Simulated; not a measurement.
# SiO2: response to strain, part 2 of 2

Aim: deform SiO2 (zz strain of +3 %) and compute stress, forces and field gradients with LAPW, PAW and all-electron datasets made for the crystal.

DFT PBEsol; a database cell (COD). «Crystal datasets» are all-electron PAW datasets made for this crystal. The steps go on from the part before.

## 5. All-electron PAW on datasets made for the crystal

input.yaml reads:

```yaml
crystal:
  lattice:
    - [4.1801, 0.0, 0.0]
    - [0.0, 4.1801, 0.0]
    - [0.0, 0.0, 2.747834]
  atoms:
    - { symbol: Si, position: [0.0, 0.0, 0.0] }
    - { symbol: Si, position: [0.5, 0.5, 0.5] }
    - { symbol: O, position: [0.3067, 0.3067, 0.0] }
    - { symbol: O, position: [0.1933, 0.8067, 0.5] }
    - { symbol: O, position: [0.6933, 0.6933, 0.0] }
    - { symbol: O, position: [0.8067, 0.1933, 0.5] }
kpoints:
  mp_grid: { grid: [6, 6, 9] }
scf:
  occupations: { method: fermi_dirac, width: 0.03 }
hamiltonian:
  xc: pbesol
  pseudopotentials: { kind: all_electron, datasets: crystal }
output:
  forces: true
  stress: true
  eigenvalues: true
  efg: { contact_densities: true }
```

Run with:

```console
dft run input.yaml --threads 2 --pin off --max-ram 8192MiB --backend cpu --events-out ev --progress --plain --runs-dir out
```

Output:

```text
hamiltonian.pseudopotentials.datasets: crystal makes datasets for this crystal and solves the spheres of its atoms anew in each pass: cutoff 500.0 eV, the density's 2000.0 eV; for an error of 0.50 meV an atom under PBE, 3.0 meV for the cell; an energy difference from a run of another recipe may be off by several times the error for the cell, under r2SCAN by more, where some 0.1 meV an atom stays at smaller errors; O in spheres of 0.942 Å, 6 of its electrons in bands; Si in spheres of 0.841 Å, 4 of its electrons in bands, 8 on its site; only band paths and densities of states list, in semicore columns, the levels of the semicore shells that are solved separately: 2s of Si, 2p of Si
Engine: dft
Pseudopotentials: kind: all_electron
Pseudopotential: Si, paw, valence charge 12, recommended cutoff 500 eV (normal), Koelling and Harmon's equation, gaussian nucleus
Pseudopotential: O, paw, valence charge 6, recommended cutoff 500 eV (normal), Koelling and Harmon's equation, gaussian nucleus
Functional definition: PBEsol
  exchange = pbesol_x
  correlation = pbesol_c
Crystal: 6 atoms, lattice volume = 48.014 Å³
Basis set: ecut = 500 eV, 1211 PW (Γ), exchange–correlation on 64×64×48 points (8 copies of the dense FFT grid, shifted against one another)
Bands: 22, of which v1, the nominal top of the filled ones, is band 16 counted from 1 (15 counted from 0)
Symmetry: 16 space group operations
Space group: P42/mnm (ITA 136), of the structure as read, at distance tolerance 3.6e-5 Å
k-points: 50 of 324
Non-local potential: Si, projectors of the file, l = 0: 1, l = 1: 1
Non-local potential: O, projectors of the file, l = 0: 1, l = 1: 2
PAW form: soft (Blöchl's): semilocal exchange-correlation on the pseudo side does not see the compensation charge
PAW one-centre angular grid: Si, 110 points (default); XC on its mesh's 1837 points in the sphere
PAW one-centre angular grid: O, 110 points (default); XC on its mesh's 1925 points in the sphere
Initial density: superposition of atomic densities (neutral atoms: chi_scale 0, normalization atom)
Initial wavefunctions: pseudopotential atomic-orbital guess
Functional: x = pbesol(κ = 0.804, μ = 0.12345679012345678), c = pbesol(β = 0.046)
iter 1 solved again at ethr=4.35e-2 eV; its pass at ethr=1.00e-1 eV (dr2=1.39e1 eV) is discarded
SCF iter   1: F=—  HF=-23933.324305 eV  |F-HF|=—  |Δ(HF+E_count)|=         —  Δρ=1.82e-1  dr2=1.31e1  ethr=4.35e-2  ⟨swp⟩=2.7  Hψ=6286  notcnv=0
preconditioner: auto → none  [insulator: Δε(μ)=6.568 eV  Ē_g=19.375 eV  σ=0.030 eV  W_gap=1.00  n_scr=10 (ndim 8)  ℏωp=30.3 eV  f_vac=0.000  D(μ)=0.00/eV (n_scr^D=0)  ε∞_Penn≈3.4]
iter 2 solved again at ethr=3.36e-3 eV; its pass at ethr=4.09e-2 eV (dr2=1.07e0 eV) is discarded
SCF iter   2: F=—  HF=-23929.796547 eV  |F-HF|=—  |Δ(HF+E_count)|=    3.53e0  Δρ=7.62e-2  dr2=1.13e0  ethr=3.36e-3  ⟨swp⟩=3.3  Hψ=5509  notcnv=0  defer=29
SCF iter   3: F=—  HF=-23929.487588 eV  |F-HF|=—  |Δ(HF+E_count)|=   3.09e-1  Δρ=2.18e-2  dr2=9.75e-2  ethr=3.36e-3  ⟨swp⟩=3.2  Hψ=2958  notcnv=0  defer=2
SCF iter   4: F=—  HF=-23929.507782 eV  |F-HF|=—  |Δ(HF+E_count)|=   2.02e-2  Δρ=3.65e-3  dr2=4.26e-3  ethr=3.05e-4  ⟨swp⟩=2.6  Hψ=2243  notcnv=0  defer=10
SCF iter   5: F=—  HF=-23929.508917 eV  |F-HF|=—  |Δ(HF+E_count)|=   1.14e-3  Δρ=4.03e-4  dr2=4.51e-5  ethr=1.33e-5  ⟨swp⟩=3.2  Hψ=2725  notcnv=0  defer=32
SCF iter   6: F=—  HF=-23929.508944 eV  |F-HF|=—  |Δ(HF+E_count)|=   2.61e-5  Δρ=7.11e-5  dr2=1.07e-6  ethr=1.41e-7  ⟨swp⟩=3.3  Hψ=3162  notcnv=0  defer=15
SCF iter   7: F=-23929.508944 eV  HF=-23929.508944 eV  |F-HF|=1.70e-8  |Δ(HF+E_count)|=   5.79e-7  Δρ=1.34e-5  dr2=3.14e-8  ethr=3.36e-9  ⟨swp⟩=3.1  Hψ=2169  notcnv=0  defer=5
SCF 1 converged in 7 iterations: F = -23929.508941 eV  dr2 = 3.14e-8
  Residual-converged pass: ⟨swp⟩=4.0  Hψ=2966  notcnv=0  max |occ|·‖R‖ = 6.6e-6 eV (tolerance 6.7e-6 eV)  dr2=3.06e-8  dr2_onsite=5.30e-8  max |Δocc| = 0.0e0
SCF converged after 7 iterations
Free energy (F): -23929.508941 eV
Harris-Foulkes:  -23929.508941 eV  (|F-HF|=1.70e-8)
Internal energy: -23929.508941 eV  (E = F + TS)
E sigma→0 (E₀):  -23929.508941 eV
Past the cutoff: the bands carry plane waves up to 1.75 times it, of which those up to 1.5 times it add -0.000059 eV an atom, each by itself; the spheres take 0.000048 eV an atom off the energy for waves past 1.75 times it
By the cutoff:   a pressure is off by up to 0.006 GPa (1.2 times the spheres' own share and the shells' term, over an atom's volume, and 0.004 GPa: a bound that held against runs at twice the plane waves)
Past the cutoffs: a stress includes 0.0021 GPa for waves and charges beyond them, in addition to the slope of what the spheres take
In the spheres:  the bands' charges fall short by 6.6e-8 e at most (sound up to 1e-3), those of shells solved beside the bands by 1.1e-7 e (sound up to 5e-4)
Fermi energy:    13.610362 eV
--- Per-component energies (eV) ---
  The terms above E_closure are by the made datasets' own strengths, without shells solved beside the bands.
--- Forces (eV/Å), atoms counted from 1 ---
  atom   1  Si    -0.00000000    -0.00000000     0.00000000
  atom   2  Si     0.00000000    -0.00000000     0.00000000
  atom   3  O     -0.12931521    -0.12931521     0.00000000
  atom   4  O      0.12931521    -0.12931521     0.00000000
  atom   5  O      0.12931521     0.12931521    -0.00000000
  atom   6  O     -0.12931521     0.12931521    -0.00000000
  max |Σ_I F_I| component: 2.78e-17 eV/Å
--- Stress (GPa, compression-positive) ---
       -1.907112       0.000000       0.000000
        0.000000      -1.907112       0.000000
        0.000000       0.000000     -15.799098
  P = ⅓ Tr σ = -6.5378 GPa (-65.378 kbar)
  It holds what live shells' own plane waves past their cutoff add
--- PAW observables at the nuclei: V_zz in 10²¹ V/m², potentials from the cell's mean, atoms counted from 1 ---
  atom   1  Si V_zz =    -1.086348   η = 0.6290   by run symmetry: allowed
            electrostatic potential = -1359.293667 V   contact ρ = 12759.355607 e/Å³
  atom   2  Si V_zz =    -1.086348   η = 0.6290   by run symmetry: allowed
            electrostatic potential = -1359.293667 V   contact ρ = 12759.355607 e/Å³
  atom   3  O  V_zz =   -10.969326   η = 0.0635   by run symmetry: allowed
            electrostatic potential = -624.518653 V   contact ρ = 2141.183224 e/Å³
  atom   4  O  V_zz =   -10.969326   η = 0.0635   by run symmetry: allowed
            electrostatic potential = -624.518653 V   contact ρ = 2141.183224 e/Å³
  atom   5  O  V_zz =   -10.969326   η = 0.0635   by run symmetry: allowed
            electrostatic potential = -624.518653 V   contact ρ = 2141.183224 e/Å³
  atom   6  O  V_zz =   -10.969326   η = 0.0635   by run symmetry: allowed
            electrostatic potential = -624.518653 V   contact ρ = 2141.183224 e/Å³
--- Band table (eV; the first three rows and the last of 50) ---
  k-point 0: bands = ["-11.0753", "-7.4724", "-7.4724", "-7.2351", "0.4371", "4.9907", "4.9907", "5.0665", "5.5102", "6.1647", "7.9369", "7.9369", "8.5084", "10.3126", "10.3126", "11.1370", "16.0834", "17.1137", "18.8774", "18.8774"]
  k-point 1: bands = ["-10.9216", "-7.3990", "-7.3990", "-7.2335", "0.4814", "5.1198", "5.1198", "5.1335", "5.2361", "5.9085", "7.4175", "7.4175", "7.9598", "10.1917", "10.1917", "10.9785", "16.7169", "17.9364", "19.5770", "19.5770"]
  k-point 2: bands = ["-10.4754", "-7.2916", "-7.2043", "-7.2043", "0.5858", "4.4995", "5.0050", "5.4864", "5.4864", "5.7336", "6.2916", "6.2916", "6.9984", "9.8116", "9.8116", "10.4898", "17.9059", "19.7380", "20.6846", "21.2001"]
  k-point 49: bands = ["-8.2205", "-8.2205", "-7.0448", "-7.0448", "0.5598", "0.5598", "3.2010", "3.2010", "6.7468", "6.7468", "6.7982", "6.7982", "9.4867", "9.4867", "9.6428", "9.6428", "18.0824", "18.0824", "21.8550", "21.8550"]
```

Wall time 4.7 s (2 threads of Intel Xeon 6975P-C (Granite Rapids), shared host); peak memory 0.72 GiB.

Result: pressure -6.54 GPa; gap on the k mesh 4.95 eV; largest force 0.183 eV/Å; Vzz Si1 -1.09 (η = 0.63), O3 -10.97 (η = 0.06) (10²¹ V/m²).

## 6. Stress and forces compared

Stress (GPa, compression positive):

```
          method     xx     yy      zz    yz    xz    xy
            LAPW  -1.91  -1.91  -15.80  0.00  0.00  0.00
             PAW  -1.90  -1.90  -15.82  0.00  0.00  0.00
crystal datasets  -1.91  -1.91  -15.80  0.00  0.00  0.00
```

Forces (eV/Å):

```
atom  LAPW x  LAPW y  LAPW z   PAW x   PAW y  PAW z  crystal datasets x  crystal datasets y  crystal datasets z
 Si1   0.000   0.000   0.000   0.000   0.000  0.000               0.000               0.000               0.000
 Si2   0.000   0.000   0.000   0.000   0.000  0.000               0.000               0.000               0.000
  O3  -0.129  -0.129   0.000  -0.132  -0.132  0.000              -0.129              -0.129               0.000
  O4   0.129  -0.129   0.000   0.132  -0.132  0.000               0.129              -0.129               0.000
  O5   0.129   0.129   0.000   0.132   0.132  0.000               0.129               0.129               0.000
  O6  -0.129   0.129   0.000  -0.132   0.132  0.000              -0.129               0.129               0.000
```

```
          method  pressure (GPa)  gap on the k mesh (eV)  largest force (eV/Å)  Vzz Si1 (10²¹ V/m²)  Vzz O3 (10²¹ V/m²)  SCF cycles, all passes
            LAPW           -6.54                    4.95                 0.183                    –                   –                       8
             PAW           -6.54                    4.93                 0.186                -1.19              -11.23                       6
crystal datasets           -6.54                    4.95                 0.183                -1.09              -10.97                       7
```

## 7. Outcome

What follows sums up all 2 parts.

| quantity | value |
| --- | --- |
| pressure | LAPW -6.54, PAW -6.54, crystal datasets -6.54 GPa |
| largest shear or deviatoric stress (LAPW) | 9.26 GPa |

**Reading.** The largest part of the stress beyond the pressure is 9.26 GPa in size, in the zz component; the atoms are carried along and not relaxed. No run of the undeformed cell stands beside it, so the pressure holds what the given cell had before the change. Crystal datasets: stress within 0.01 GPa of LAPW, forces within 1 meV/Å.
